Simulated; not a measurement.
**Ti3O5: relaxing cell and atoms**

Aim: for Ti3O5, one run (relaxing cell and atoms).

Computed with an electronic-structure code (DFT PBE+U, scalar-relativistic, plane waves, PAW, unless a step's input says otherwise).

## 1. The system as given

It takes space group C2/m (No. 12, monoclinic). The conventional cell has a = 9.752 Å, b = 3.802 Å, c = 9.442 Å, α = 90.00°, β = 91.92°, γ = 90.00°. Ti (site symmetry m) has 6 O at 1.94 to 2.19 Å as nearest neighbours. Ti (site symmetry m) has 6 O at 1.83 to 2.16 Å as nearest neighbours. Around Ti (site symmetry m) lie 6 O at 1.96 to 2.18 Å. Around O (site symmetry m) lie 4 Ti at 2.02 to 2.17 Å. O (site symmetry m) has 3 Ti at 1.83 to 1.99 Å as nearest neighbours. O (site symmetry m) has 4 Ti at 1.95 to 2.19 Å as nearest neighbours. Around O (site symmetry m) lie 3 Ti at 1.94 to 2.02 Å. Around O (site symmetry m) lie 4 Ti at 1.96 to 2.18 Å.

As a file:

```
Ti O
1.0
     4.87600   -1.90100    0.00000
     4.87600    1.90100    0.00000
    -0.31635    0.00000    9.43670
Ti O
6 10
Direct
  0.05380 0.05380 0.36590
  0.94620 0.94620 0.63410
  0.77860 0.77860 0.26690
  0.22140 0.22140 0.73310
  0.12800 0.12800 0.04400
  0.87200 0.87200 0.95600
  0.95300 0.95300 0.15800
  0.04700 0.04700 0.84200
  0.86600 0.86600 0.44100
  0.13400 0.13400 0.55900
  0.24100 0.24100 0.24500
  0.75900 0.75900 0.75500
  0.58800 0.58800 0.34500
  0.41200 0.41200 0.65500
  0.67600 0.67600 0.06000
  0.32400 0.32400 0.94000
```

The structure rests on an entry of the Crystallography Open Database; cell or positions may have been set otherwise for this series.

## 2. Relaxing cell and atoms: Ti3O5, no spin

Contents of input.yaml:

```yaml
crystal:
  lattice:
    - [4.876, -1.901, 0.0]
    - [4.876, 1.901, 0.0]
    - [-0.3163452429, 0.0, 9.4366990885]
  atoms:
    - { symbol: Ti, position: [0.0538, 0.0538, 0.3659] }
    - { symbol: Ti, position: [0.9462, 0.9462, 0.6341] }
    - { symbol: Ti, position: [0.7786, 0.7786, 0.2669] }
    - { symbol: Ti, position: [0.2214, 0.2214, 0.7331] }
    - { symbol: Ti, position: [0.128, 0.128, 0.044] }
    - { symbol: Ti, position: [0.872, 0.872, 0.956] }
    - { symbol: O, position: [0.953, 0.953, 0.158] }
    - { symbol: O, position: [0.047, 0.047, 0.842] }
    - { symbol: O, position: [0.866, 0.866, 0.441] }
    - { symbol: O, position: [0.134, 0.134, 0.559] }
    - { symbol: O, position: [0.241, 0.241, 0.245] }
    - { symbol: O, position: [0.759, 0.759, 0.755] }
    - { symbol: O, position: [0.588, 0.588, 0.345] }
    - { symbol: O, position: [0.412, 0.412, 0.655] }
    - { symbol: O, position: [0.676, 0.676, 0.06] }
    - { symbol: O, position: [0.324, 0.324, 0.94] }
scf:
  occupations: { method: gaussian, width: 0.05 }
output:
  forces: true
  stress: true
  eigenvalues: true
hamiltonian:
  xc: pbe
  hubbard: { sites: [{ species: Ti, l: d, u_eff: 2.0 }] }
kpoints:
  mp_grid: { grid: [6, 6, 3] }
relax:
  f_tol: 0.01
  max_steps: 80
  cell: { stress_tol: 0.1 }
```

Run with:

```
dft run input.yaml --threads 8 --pin off --max-ram 16384MiB --backend cpu --events-out ev --progress --plain --runs-dir out
```

What it wrote:

```text
Warning: RAYON_NUM_THREADS=8 ignored (pool sized by the plan → 8); use --threads N
Ti: projections on atomic orbitals take those of the free atom [Ne] 3s2 3p6 3d2 4s2, of charge +0.00 (hamiltonian.pseudopotentials.projection_atoms); the dataset's partial waves leave at most 4.1e-7 of an orbital's norm unspanned inside its sphere
O: projections on atomic orbitals take those of the free atom [He] 2s2 2p4, of charge +0.00 (hamiltonian.pseudopotentials.projection_atoms); the dataset's partial waves leave at most 1.9e-8 of an orbital's norm unspanned inside its sphere
Engine: dft, x86_64-unknown-linux-gnu
Pseudopotentials: kind: paw
Pseudopotential: Ti, paw, valence charge 12, recommended cutoff 420 eV (normal), Ti.paw
Pseudopotential: O, paw, valence charge 6, recommended cutoff 420 eV (normal), O.paw
Functional definition: PBE
  parameter kappa = 0.804
  parameter beta = 0.06672455060314922
  exchange = pbe_x(kappa = kappa, mu = beta*pi^2/3)
  correlation = pbe_c(beta = beta)
Crystal: 16 atoms, lattice volume = 174.943 Å³
Basis set: ecut = 420 eV, 3431 PW (Γ), exchange–correlation on 72×72×128 points (8 copies of the dense FFT grid, shifted against one another)
Bands: 82, of which v1, the nominal top of the filled ones, is band 66 counted from 1 (65 counted from 0)
Symmetry: 4 space group operations
Space group: C2/m (ITA 12), of the structure as read, at distance tolerance 5.6e-5 Å
k-points: 34 of 108
Non-local potential: Ti, projectors of the file, l = 0: 3, l = 1: 2, l = 2: 3, l = 3: 1
Non-local potential: O, projectors of the file, l = 0: 2, l = 1: 2, l = 2: 1
PAW form: soft (Blöchl's): semilocal exchange-correlation on the pseudo side does not see the compensation charge
PAW one-centre angular grid: Ti, 590 points (default); XC on 64 Gauss nodes
PAW one-centre angular grid: O, 110 points (default); XC on 64 Gauss nodes
Initial density: superposition of atomic densities (chi_scale 0.1, normalization cell, long waves of neutral atoms under a Hubbard term (reshape's long-wave potential 0.39 eV rms, cloud 2.26 Å wide))
Initial wavefunctions: pseudopotential atomic-orbital guess
Functional: x = pbe(κ = 0.804, μ = 0.2195149727645171), c = pbe(β = 0.06672455060314922)
SCF iter   1: F=—  HF=-20684.796472 eV  |F-HF|=—  |Δ(HF+E_count)|=         —  Δρ=6.18e-2  dr2=7.16e0  ethr=3.10e-3  ⟨swp⟩=4.9  Hψ=10585  notcnv=0
preconditioner: auto → Kerker (q_TF=auto, 2.603 Å⁻¹)  [metal: Δε(μ)=0.010 eV  Ē_g=9.871 eV  σ=0.050 eV  W_gap=0.11  n_scr=46 (ndim 8)  ℏωp=25.7 eV  f_vac=0.000  D(μ)=7.67/eV (n_scr^D=68)]
SCF iter   2: F=—  HF=-20684.442510 eV  |F-HF|=—  |Δ(HF+E_count)|=   3.54e-1  Δρ=3.75e-2  dr2=2.59e0  ethr=3.10e-3  ⟨swp⟩=2.7  Hψ=4965  notcnv=0  defer=307
SCF iter   3: F=—  HF=-20684.355802 eV  |F-HF|=—  |Δ(HF+E_count)|=   8.67e-2  Δρ=2.29e-2  dr2=1.32e0  ethr=1.96e-3  ⟨swp⟩=3.1  Hψ=5585  notcnv=0  defer=308
SCF iter   4: F=—  HF=-20684.182581 eV  |F-HF|=—  |Δ(HF+E_count)|=   1.73e-1  Δρ=7.18e-3  dr2=1.83e-1  ethr=9.97e-4  ⟨swp⟩=2.7  Hψ=4789  notcnv=0  defer=316
SCF iter   5: F=—  HF=-20684.193684 eV  |F-HF|=—  |Δ(HF+E_count)|=   1.11e-2  Δρ=4.84e-3  dr2=5.62e-2  ethr=1.38e-4  ⟨swp⟩=2.7  Hψ=4146  notcnv=0  defer=316
SCF iter   6: F=—  HF=-20684.201388 eV  |F-HF|=—  |Δ(HF+E_count)|=   7.70e-3  Δρ=3.23e-3  dr2=2.85e-2  ethr=4.26e-5  ⟨swp⟩=2.5  Hψ=3959  notcnv=0  defer=325
SCF iter   7: F=—  HF=-20684.203026 eV  |F-HF|=—  |Δ(HF+E_count)|=   1.64e-3  Δρ=1.85e-3  dr2=8.01e-3  ethr=2.16e-5  ⟨swp⟩=2.2  Hψ=3957  notcnv=0  defer=326
SCF iter   8: F=—  HF=-20684.202941 eV  |F-HF|=—  |Δ(HF+E_count)|=   8.49e-5  Δρ=5.43e-4  dr2=1.31e-3  ethr=6.07e-6  ⟨swp⟩=2.1  Hψ=3649  notcnv=0  defer=318
SCF iter   9: F=—  HF=-20684.203179 eV  |F-HF|=—  |Δ(HF+E_count)|=   2.38e-4  Δρ=3.72e-4  dr2=4.89e-4  ethr=9.94e-7  ⟨swp⟩=2.0  Hψ=3655  notcnv=0  defer=316
SCF iter  10: F=—  HF=-20684.203150 eV  |F-HF|=—  |Δ(HF+E_count)|=   2.91e-5  Δρ=1.49e-4  dr2=2.07e-4  ethr=3.71e-7  ⟨swp⟩=2.0  Hψ=3581  notcnv=0  defer=316
SCF iter  11: F=—  HF=-20684.203136 eV  |F-HF|=—  |Δ(HF+E_count)|=   1.41e-5  Δρ=7.82e-5  dr2=5.22e-5  ethr=1.56e-7  ⟨swp⟩=2.5  Hψ=3206  notcnv=0  defer=316
SCF iter  12: F=—  HF=-20684.203343 eV  |F-HF|=—  |Δ(HF+E_count)|=   2.07e-4  Δρ=7.57e-5  dr2=1.88e-5  ethr=3.95e-8  ⟨swp⟩=2.0  Hψ=3673  notcnv=0  defer=316
SCF iter  13: F=—  HF=-20684.203341 eV  |F-HF|=—  |Δ(HF+E_count)|=   1.18e-6  Δρ=3.39e-5  dr2=4.43e-6  ethr=1.42e-8  ⟨swp⟩=2.0  Hψ=3791  notcnv=0  defer=316
SCF iter  14: F=—  HF=-20684.203342 eV  |F-HF|=—  |Δ(HF+E_count)|=   3.00e-7  Δρ=1.82e-5  dr2=1.22e-6  ethr=3.35e-9  ⟨swp⟩=2.0  Hψ=3565  notcnv=0  defer=316
SCF iter  15: F=—  HF=-20684.203342 eV  |F-HF|=—  |Δ(HF+E_count)|=   1.48e-8  Δρ=7.90e-6  dr2=1.58e-7  ethr=9.26e-10  ⟨swp⟩=2.0  Hψ=3414  notcnv=0  defer=316
SCF iter  16: F=-20684.203342 eV  HF=-20684.203342 eV  |F-HF|=1.99e-8  |Δ(HF+E_count)|=   3.19e-8  Δρ=4.72e-6  dr2=4.30e-8  ethr=7.58e-11  ⟨swp⟩=11.6  Hψ=11971  notcnv=0
SCF 1 converged in 16 iterations: F = -20684.203342 eV  dr2 = 4.30e-8
relax step   1: F+E_penalty+E_count = -20684.20334180 eV  Δ(F+E_penalty+E_count) = +0.000e0 eV  max|allowed force component| = 6.057e-1 eV/Å  Δτ_max = 0.0000 Å  P = +4.844 GPa  Ω = 174.943 Å³  (16 SCF iters, dr2 threshold 1.00e-7 eV, accepted)
[... from here on, the SCF cycles and remarks between the steps are left out ...]
relax step   2: F+E_penalty+E_count = -20684.28685625 eV  Δ(F+E_penalty+E_count) = -8.351e-2 eV  max|allowed force component| = 2.842e-1 eV/Å  Δτ_max = 0.0234 Å  P = +1.236 GPa  Ω = 177.750 Å³  energy of the carried Pulay correction = -1.169e-2 eV  (10 SCF iters, dr2 threshold 1.60e-6 eV, accepted)
relax step   3: F+E_penalty+E_count = -20684.29545386 eV  Δ(F+E_penalty+E_count) = -8.598e-3 eV  max|allowed force component| = 9.207e-2 eV/Å  Δτ_max = 0.0115 Å  P = -0.040 GPa  Ω = 178.799 Å³  energy of the carried Pulay correction = -1.601e-2 eV  (9 SCF iters, dr2 threshold 1.60e-6 eV, accepted)
relax step   4: F+E_penalty+E_count = -20684.29698269 eV  Δ(F+E_penalty+E_count) = -1.529e-3 eV  max|allowed force component| = 5.401e-2 eV/Å  Δτ_max = 0.0046 Å  P = -0.131 GPa  Ω = 178.898 Å³  energy of the carried Pulay correction = -1.641e-2 eV  (8 SCF iters, dr2 threshold 5.30e-7 eV, accepted)
relax step   5: F+E_penalty+E_count = -20684.29823510 eV  Δ(F+E_penalty+E_count) = -1.252e-3 eV  max|allowed force component| = 1.854e-2 eV/Å  Δτ_max = 0.0084 Å  P = -0.069 GPa  Ω = 178.909 Å³  energy of the carried Pulay correction = -1.646e-2 eV  (10 SCF iters, dr2 threshold 1.82e-7 eV, accepted)
relax step   6: F+E_penalty+E_count = -20684.29862073 eV  Δ(F+E_penalty+E_count) = -3.856e-4 eV  max|allowed force component| = 2.162e-2 eV/Å  Δτ_max = 0.0047 Å  P = +0.019 GPa  Ω = 178.813 Å³  energy of the carried Pulay correction = -1.607e-2 eV  (11 SCF iters, dr2 threshold 3.12e-8 eV, rejected (line search))
relax step   7: F+E_penalty+E_count = -20684.29852795 eV  Δ(F+E_penalty+E_count) = -2.928e-4 eV  max|allowed force component| = 4.751e-3 eV/Å  Δτ_max = 0.0023 Å  P = -0.011 GPa  Ω = 178.879 Å³  energy of the carried Pulay correction = -1.634e-2 eV  (14 SCF iters, accepted)
relax step   8: F+E_penalty+E_count = -20684.31750262 eV  Δ(F+E_penalty+E_count) = -1.897e-2 eV  max|allowed force component| = 4.925e-3 eV/Å  Δτ_max = 0.0000 Å  P = +0.177 GPa  Ω = 178.879 Å³  stress off target by 2.19e-1 GPa  SCF on the basis re-selected at this cell (its energy is not comparable with the rows above)  (8 SCF iters)
relax step   9: F+E_penalty+E_count = -20684.31639754 eV  Δ(F+E_penalty+E_count) = +1.105e-3 eV  max|allowed force component| = 1.045e-2 eV/Å  Δτ_max = 0.0032 Å  P = -0.094 GPa  Ω = 179.175 Å³  energy of the carried Pulay correction = -1.228e-3 eV  (8 SCF iters, dr2 threshold 1.20e-7 eV, accepted)
relax step  10: F+E_penalty+E_count = -20684.31669659 eV  Δ(F+E_penalty+E_count) = -2.991e-4 eV  max|allowed force component| = 1.157e-2 eV/Å  Δτ_max = 0.0014 Å  P = +0.012 GPa  Ω = 179.103 Å³  energy of the carried Pulay correction = -9.239e-4 eV  (9 SCF iters, dr2 threshold 3.42e-8 eV, rejected (line search))
relax step  11: F+E_penalty+E_count = -20684.31675244 eV  Δ(F+E_penalty+E_count) = -3.549e-4 eV  max|allowed force component| = 1.713e-3 eV/Å  Δτ_max = 0.0008 Å  P = -0.005 GPa  Ω = 179.101 Å³  energy of the carried Pulay correction = -9.186e-4 eV  (11 SCF iters, accepted)
relax step  12: F+E_penalty+E_count = -20684.31760218 eV  Δ(F+E_penalty+E_count) = -8.497e-4 eV  max|allowed force component| = 1.705e-3 eV/Å  Δτ_max = 0.0000 Å  P = -0.001 GPa  Ω = 179.101 Å³  stress off target by 2.80e-3 GPa  SCF on the basis re-selected at this cell (its energy is not comparable with the rows above)  (5 SCF iters)
basis re-selected at this cell: Δ(F+E_penalty+E_count) = -8.497e-4 eV, ΔP = +0.004 GPa vs the last step (what re-selecting the basis moved, of the pressure what is left beyond the Pulay correction that the steps carried, after the strain that the cell walked since its last selection, with what the two solves' SCF thresholds leave and, on support functions, any second-order correction that the steps lacked; it is no measure of the basis error at this ecutwfc). This SCF's stress stands 2.80e-3 GPa from its target on what of the cell is left free (relax.cell.stress_tol is 1.00e-1 GPa) and its largest allowed force component is 1.71e-3 eV/Å (relax.f_tol is 1.00e-2 eV/Å): within both
SCF converged after 5 iterations
Free energy (F): -20684.317602 eV
Harris-Foulkes:  -20684.317602 eV  (|F-HF|=9.09e-11)
Internal energy: -20684.311798 eV  (E = F + TS)
E sigma→0 (E₀):  -20684.314700 eV
Entropy (-TS):   -0.005804 eV (-0.363 meV/atom)
Fermi energy:    11.628555 eV
--- Per-component energies (eV) ---
  E_band       = -1169.716329
  E_kinetic    = 3389.557018
  E_local      = -9260.172366  (includes V_loc(G=0)·N_el)
  E_nonlocal   = 506.816155
  E_hartree    = 3617.177581
  E_xc         = -1329.088145
  E_vxc        = -1681.806508  (∫ρ·V_xc dr)
  E_hubbard    = 10.189244  (on-site DFT+U / exact-exchange correction)
  E_vhub       = 6.203784  (the Hubbard potential's part of the band-sum identity)
  E_paw        = -7855.880823  (= ΣΔE_a)
  E_vpaw       = -1364.695230  (= ΣTr[D̂ρ^β])
  E_aug_tail   = 0.025753  (compensation charges beyond the density's cutoff)
  E_ewald      = -9762.936214
  E_smearing   = -0.005804  (= −TS)
  E_closure    = 0.000000  (closes the sum)
  Σ components = -20684.317602   (vs F -20684.317602, Δ=0.00e0)
--- Forces (eV/Å), atoms counted from 1 ---
  atom   1  Ti    -0.00139730     0.00000000     0.00034091
  atom   2  Ti     0.00139730    -0.00000000    -0.00034091
  atom   3  Ti     0.00109995    -0.00000000     0.00046232
  atom   4  Ti    -0.00109995     0.00000000    -0.00046232
  atom   5  Ti     0.00014657     0.00000000    -0.00110772
  atom   6  Ti    -0.00014657    -0.00000000     0.00110772
  atom   7  O      0.00070493     0.00000000    -0.00123208
  atom   8  O     -0.00070493    -0.00000000     0.00123208
  atom   9  O     -0.00082821     0.00000000    -0.00038902
  atom  10  O      0.00082821    -0.00000000     0.00038902
  atom  11  O     -0.00170538    -0.00000000    -0.00015951
  atom  12  O      0.00170538     0.00000000     0.00015951
  atom  13  O      0.00076581     0.00000000    -0.00056133
  atom  14  O     -0.00076581    -0.00000000     0.00056133
  atom  15  O     -0.00070194     0.00000000     0.00079103
  atom  16  O      0.00070194    -0.00000000    -0.00079103
  max |Σ_I F_I| component: 6.51e-19 eV/Å
--- Stress (GPa, compression-positive) ---
        0.000475       0.000000      -0.000036
        0.000000      -0.002796      -0.000000
       -0.000036      -0.000000       0.000477
  P = ⅓ Tr σ = -0.0006 GPa (-0.006 kbar)
--- Band table (eV; the first three rows and the last of 34) ---
  k-point 0: bands = ["-47.7475", "-47.7468", "-47.2041", "-47.1649", "-47.1471", "-47.0579", "-24.1262", "-24.1250", "-24.0497", "-24.0491", "-23.9259", "-23.9231", "-23.7283", "-23.7209", "-23.6647", "-23.6364", "-23.5711", "-23.4780", "-23.3251", "-23.3020", "-23.2482", "-23.2012", "-23.1842", "-22.8869", "-9.0932", "-8.5895", "-8.2545", "-8.0597", "-7.9204", "-7.8523", "-7.8483", "-7.6854", "-7.4545", "-7.4339", "4.3234", "4.4246", "4.6275", "4.7196", "4.8458", "4.9323", "5.0989", "5.1107", "5.2886", "5.4029", "5.4610", "5.6691", "5.7506", "5.9146", "6.0706", "6.4087", "6.4501", "6.5579", "6.7888", "7.0356", "7.0806", "7.1235", "7.1304", "7.4427", "7.4864", "7.6956", "7.7270", "7.8430", "8.1331", "8.2741", "10.5821", "11.5157", "11.6533", "11.9697", "12.0631", "12.2087", "12.5080", "12.6415", "12.7174", "12.8119", "13.0346", "13.0375", "13.0707", "13.0846", "13.1863", "13.3992", "13.4735", "13.6093"]
[... 3 lines left out ...]
Occupation matrices written to <dir>
--- Relaxed structure (10 steps of the walk, 8 accepted, 2 SCFs on fresh bases) ---
  F+E_penalty+E_count = -20684.31760218 eV   max|allowed force component| = 1.705e-3 eV/Å   (the final SCF, on the basis selected at the relaxed cell)
  cell:  # Å, volume = 179.1012 Å³
    - [4.910652733587619, -1.9113630341329952, 0.014736832884805014]
    - [4.910652733587619, 1.9113630341329952, 0.014736832884805014]
    - [-0.29007271828402537, 2.4408882964233214e-33, 9.539956109934064]
  atoms:
    - { symbol: Ti, position: [0.05424003206662573, 0.05424003206662573, 0.3672998104818589] }
    - { symbol: Ti, position: [0.9457599679333744, 0.9457599679333744, 0.6327001895181413] }
    - { symbol: Ti, position: [0.7804535373210196, 0.7804535373210196, 0.2653997345152028] }
    - { symbol: Ti, position: [0.2195464626789803, 0.2195464626789803, 0.7346002654847973] }
    - { symbol: Ti, position: [0.12617374502916331, 0.12617374502916331, 0.043513885029360634] }
    - { symbol: Ti, position: [0.8738262549708365, 0.8738262549708365, 0.9564861149706393] }
    - { symbol: O, position: [0.9544275148514253, 0.9544275148514253, 0.1553617514712908] }
    - { symbol: O, position: [0.045572485148574524, 0.045572485148574524, 0.8446382485287093] }
    - { symbol: O, position: [0.8668840772321215, 0.8668840772321215, 0.4421977386742972] }
    - { symbol: O, position: [0.13311592276787854, 0.13311592276787854, 0.5578022613257031] }
    - { symbol: O, position: [0.23813566714779116, 0.23813566714779116, 0.24449985641293104] }
    - { symbol: O, position: [0.7618643328522088, 0.7618643328522088, 0.7555001435870689] }
    - { symbol: O, position: [0.5894775894121873, 0.5894775894121873, 0.34387196905988804] }
    - { symbol: O, position: [0.41052241058781247, 0.41052241058781247, 0.656128030940112] }
    - { symbol: O, position: [0.6771200828215359, 0.6771200828215359, 0.05822691664871156] }
    - { symbol: O, position: [0.32287991717846415, 0.32287991717846415, 0.9417730833512882] }
```

It took 91 s on 8 threads of AMD EPYC 7R43 (Zen 3), shared host; peak memory 1.5 GiB.

The steps of the relaxation:

```csv
step,energy from step 1 (eV/cell),largest force component (eV/Å),pressure (GPa),volume (Å³)
1,0.0000,0.6057,4.84,174.94
2,-0.0835,0.2842,1.24,177.75
3,-0.0921,0.0921,-0.04,178.80
4,-0.0936,0.0540,-0.13,178.90
5,-0.0949,0.0185,-0.07,178.91
6,-0.0953,0.0216,0.02,178.81
7,-0.0952,0.0048,-0.01,178.88
8,-0.1142,0.0049,0.18,178.88
9,-0.1131,0.0105,-0.09,179.18
10,-0.1134,0.0116,0.01,179.10
11,-0.1134,0.0017,0.00,179.10
12,-0.1143,0.0017,0.00,179.10
```

Step 1 is the start. Steps 8, 12 each repeat the geometry before them on a plane-wave basis chosen anew, so the energy can jump there without any move. Steps 6, 10 were tried and not accepted.

Lengths and angles in the start's conventional setting:

|  | before | after | change |
| --- | --- | --- | --- |
| a (Å) | 9.752 | 9.821 | +0.7 % |
| b (Å) | 3.802 | 3.823 | +0.5 % |
| c (Å) | 9.442 | 9.544 | +1.1 % |
| β (°) | 91.92 | 91.57 | -0.4 % |
| volume (Å³/atom) | 10.93 | 11.19 | +2.4 % |
| shortest distance (Å) | 1.826 | 1.868 | +2.3 % |
| space group (0.01 Å) | C2/m | C2/m | same |

The run keeps the 4 symmetry operations of the start, so it could not have lowered the symmetry.

## 3. Results

| step | volume (Å³/atom) | pressure (GPa) | energy (eV) | gap on the mesh (eV) | time |
| --- | --- | --- | --- | --- | --- |
| 2 | 11.19 | 0.0 | -20684.315 | 0.00 | 91 s |

| quantity | value |
| --- | --- |
| relaxed cell, step 2 (conventional) | a = 9.821 Å, b = 3.823 Å, c = 9.544 Å, α = 90.00°, β = 91.57°, γ = 90.00° |

What this shows: Spin polarisation is off in the runs that give these values; a magnetic solution could lie lower.
